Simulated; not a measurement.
Molecular dynamics of CaClF

The input (input.yaml):

```yaml
accuracy: low
crystal:
  lattice:
    - [7.94376, 0.0, 0.0]
    - [0.0, 7.94376, 0.0]
    - [0.0, 0.0, 6.95436]
  atoms:
    - { symbol: Ca, position: [0.18848862, -0.01083187, 0.1747648] }
    - { symbol: Ca, position: [-0.05950077, 0.26612068, 0.7695779] }
    - { symbol: Cl, position: [0.2127793, 0.06121304, 0.61557739] }
    - { symbol: Cl, position: [-0.07853775, 0.23450053, 0.33438209] }
    - { symbol: F, position: [-0.07100536, 0.00983214, -0.05291357] }
    - { symbol: F, position: [0.19749081, 0.24296382, -0.025909] }
    - { symbol: Ca, position: [0.1868215, 0.48707847, 0.15722835] }
    - { symbol: Ca, position: [-0.09052334, 0.76351654, 0.79819247] }
    - { symbol: Cl, position: [0.11980857, 0.50368716, 0.61590089] }
    - { symbol: Cl, position: [-0.07285995, 0.76702057, 0.33075138] }
    - { symbol: F, position: [-0.06210175, 0.49302203, 0.01238453] }
    - { symbol: F, position: [0.20211853, 0.74988735, -0.05846955] }
    - { symbol: Ca, position: [0.7037592, 0.01805735, 0.17136212] }
    - { symbol: Ca, position: [0.42478912, 0.2483344, 0.77506665] }
    - { symbol: Cl, position: [0.66199919, 0.00568619, 0.60421754] }
    - { symbol: Cl, position: [0.46071428, 0.29720437, 0.34494394] }
    - { symbol: F, position: [0.46682714, 0.01648615, -0.00065419] }
    - { symbol: F, position: [0.69220863, 0.26698059, -0.03714241] }
    - { symbol: Ca, position: [0.67923815, 0.50315381, 0.13478057] }
    - { symbol: Ca, position: [0.44550409, 0.75451363, 0.77134864] }
    - { symbol: Cl, position: [0.6825338, 0.51904837, 0.64539172] }
    - { symbol: Cl, position: [0.42406501, 0.75109219, 0.32729222] }
    - { symbol: F, position: [0.44007646, 0.5222696, -0.0429935] }
    - { symbol: F, position: [0.6812212, 0.78008678, -0.00317953] }
basis:
  ecutwfc: 420.0
kpoints:
  mp_grid: { grid: [1, 1, 1] }
hamiltonian:
  xc: pbe
scf:
  occupations: { method: fermi_dirac, width: 0.05 }
  lower_state_search: "off"
md:
  timestep: 2
  n_steps: 400
  ensemble: nve
  temperature: 800.0
  initial_velocities: maxwell_boltzmann
  seed: 206382
```

Command:

```bash
$ dft run input.yaml --threads 1 --pin off --max-ram 3072MiB --backend cpu --events-out ev --progress --plain --runs-dir out
```

It goes on from the last frame of an earlier run, with new velocities.

Output, in part (step lines):

```
md step     0: t =     0.00 fs  T =   800.0 K  F+E_penalty+E_count = -29689.17139079 eV  E_kin = 2.378384 eV  conserved = -29686.79300681 eV  (8 SCF iters)
md step     1: t =     2.00 fs  T =   791.6 K  F+E_penalty+E_count = -29689.14640494 eV  E_kin = 2.353455 eV  conserved = -29686.79295018 eV  (8 SCF iters)
md step     2: t =     4.00 fs  T =   782.4 K  F+E_penalty+E_count = -29689.11904338 eV  E_kin = 2.326130 eV  conserved = -29686.79291346 eV  (8 SCF iters)
md step     3: t =     6.00 fs  T =   772.7 K  F+E_penalty+E_count = -29689.09000865 eV  E_kin = 2.297116 eV  conserved = -29686.79289294 eV  (8 SCF iters)
md step     4: t =     8.00 fs  T =   762.5 K  F+E_penalty+E_count = -29689.05978123 eV  E_kin = 2.266897 eV  conserved = -29686.79288464 eV  (8 SCF iters)
md step     5: t =    10.00 fs  T =   752.0 K  F+E_penalty+E_count = -29689.02867372 eV  E_kin = 2.235790 eV  conserved = -29686.79288393 eV  (4 SCF iters)
md step     6: t =    12.00 fs  T =   741.3 K  F+E_penalty+E_count = -29688.99688751 eV  E_kin = 2.204000 eV  conserved = -29686.79288706 eV  (4 SCF iters)
md step     7: t =    14.00 fs  T =   730.5 K  F+E_penalty+E_count = -29688.96457908 eV  E_kin = 2.171689 eV  conserved = -29686.79288999 eV  (3 SCF iters)
[... lines left out ...]
md step   400: t =   800.00 fs  T =   615.3 K  F+E_penalty+E_count = -29688.62217235 eV  E_kin = 1.829329 eV  conserved = -29686.79284342 eV  (8 SCF iters)
```

The steps, from the saved trajectory:

```json
{"time (fs)": "0.0", "T (K)": "800", "potential energy less start (eV)": "0.000", "conserved less start (meV/atom)": "0.00"}
{"time (fs)": "26.0", "T (K)": "669", "potential energy less start (eV)": "0.389", "conserved less start (meV/atom)": "0.01"}
{"time (fs)": "52.0", "T (K)": "578", "potential energy less start (eV)": "0.662", "conserved less start (meV/atom)": "0.03"}
{"time (fs)": "78.0", "T (K)": "605", "potential energy less start (eV)": "0.580", "conserved less start (meV/atom)": "0.00"}
{"time (fs)": "104.0", "T (K)": "484", "potential energy less start (eV)": "0.939", "conserved less start (meV/atom)": "0.04"}
{"time (fs)": "130.0", "T (K)": "569", "potential energy less start (eV)": "0.686", "conserved less start (meV/atom)": "0.01"}
{"time (fs)": "156.0", "T (K)": "755", "potential energy less start (eV)": "0.133", "conserved less start (meV/atom)": "-0.01"}
{"time (fs)": "182.0", "T (K)": "789", "potential energy less start (eV)": "0.034", "conserved less start (meV/atom)": "0.01"}
{"time (fs)": "208.0", "T (K)": "729", "potential energy less start (eV)": "0.209", "conserved less start (meV/atom)": "-0.01"}
{"time (fs)": "234.0", "T (K)": "612", "potential energy less start (eV)": "0.558", "conserved less start (meV/atom)": "0.00"}
{"time (fs)": "260.0", "T (K)": "592", "potential energy less start (eV)": "0.618", "conserved less start (meV/atom)": "0.01"}
{"time (fs)": "286.0", "T (K)": "597", "potential energy less start (eV)": "0.604", "conserved less start (meV/atom)": "0.03"}
{"time (fs)": "312.0", "T (K)": "746", "potential energy less start (eV)": "0.160", "conserved less start (meV/atom)": "-0.01"}
{"time (fs)": "338.0", "T (K)": "706", "potential energy less start (eV)": "0.281", "conserved less start (meV/atom)": "0.01"}
{"time (fs)": "364.0", "T (K)": "635", "potential energy less start (eV)": "0.491", "conserved less start (meV/atom)": "0.02"}
{"time (fs)": "390.0", "T (K)": "639", "potential energy less start (eV)": "0.480", "conserved less start (meV/atom)": "0.03"}
{"time (fs)": "416.0", "T (K)": "660", "potential energy less start (eV)": "0.416", "conserved less start (meV/atom)": "0.01"}
{"time (fs)": "442.0", "T (K)": "654", "potential energy less start (eV)": "0.434", "conserved less start (meV/atom)": "0.01"}
{"time (fs)": "468.0", "T (K)": "693", "potential energy less start (eV)": "0.317", "conserved less start (meV/atom)": "0.00"}
{"time (fs)": "494.0", "T (K)": "654", "potential energy less start (eV)": "0.435", "conserved less start (meV/atom)": "0.00"}
{"time (fs)": "520.0", "T (K)": "696", "potential energy less start (eV)": "0.309", "conserved less start (meV/atom)": "0.00"}
{"time (fs)": "546.0", "T (K)": "696", "potential energy less start (eV)": "0.309", "conserved less start (meV/atom)": "-0.02"}
{"time (fs)": "572.0", "T (K)": "567", "potential energy less start (eV)": "0.694", "conserved less start (meV/atom)": "0.00"}
{"time (fs)": "598.0", "T (K)": "599", "potential energy less start (eV)": "0.598", "conserved less start (meV/atom)": "0.03"}
{"time (fs)": "624.0", "T (K)": "828", "potential energy less start (eV)": "-0.083", "conserved less start (meV/atom)": "-0.03"}
{"time (fs)": "650.0", "T (K)": "682", "potential energy less start (eV)": "0.351", "conserved less start (meV/atom)": "0.01"}
{"time (fs)": "676.0", "T (K)": "569", "potential energy less start (eV)": "0.688", "conserved less start (meV/atom)": "0.01"}
{"time (fs)": "702.0", "T (K)": "629", "potential energy less start (eV)": "0.510", "conserved less start (meV/atom)": "-0.01"}
{"time (fs)": "728.0", "T (K)": "646", "potential energy less start (eV)": "0.458", "conserved less start (meV/atom)": "0.02"}
{"time (fs)": "754.0", "T (K)": "692", "potential energy less start (eV)": "0.321", "conserved less start (meV/atom)": "0.02"}
{"time (fs)": "780.0", "T (K)": "715", "potential energy less start (eV)": "0.253", "conserved less start (meV/atom)": "-0.01"}
```

All steps were run. The conserved energy stayed within 0.048 meV per atom of its start (net change 0.0068 meV per atom), so the integration is sound. A run of 0.8 ps of so small a system gives no equilibrium averages. Limits of this set-up: coarse k mesh, low accuracy level.

Mean squared displacements from the first frame to the last, about the centre of mass: Ca 0.15 Å², Cl 0.20 Å², F 0.09 Å².

Last frame:

```xyz
24
Lattice="7.9438 0.0000 0.0000 0.0000 7.9438 0.0000 0.0000 0.0000 6.9544" Properties=species:S:1:pos:R:3
Ca 1.351 0.227 0.640
Ca -0.714 1.964 5.181
Cl 1.520 -0.198 4.327
Cl -0.369 2.145 2.406
F -0.679 0.148 0.001
F 1.514 2.172 -0.286
Ca 1.405 4.271 1.494
Ca -0.425 5.965 5.356
Cl 1.447 3.934 4.379
Cl -0.587 6.107 2.375
F -0.667 3.930 -0.043
F 1.737 5.863 -0.301
Ca 5.366 0.039 1.348
Ca 3.556 2.032 5.483
Cl 5.645 0.122 4.237
Cl 3.230 1.895 2.211
F 3.522 0.066 -0.338
F 5.312 2.106 0.133
Ca 5.351 4.096 1.169
Ca 3.479 6.119 5.395
Cl 5.531 4.071 4.268
Cl 3.298 5.987 2.328
F 3.600 4.239 -0.287
F 5.510 6.228 -0.226
```

The run took 14 min on 1 thread of Arm Neoverse V2 (shared host), peak memory 0.48 GiB.
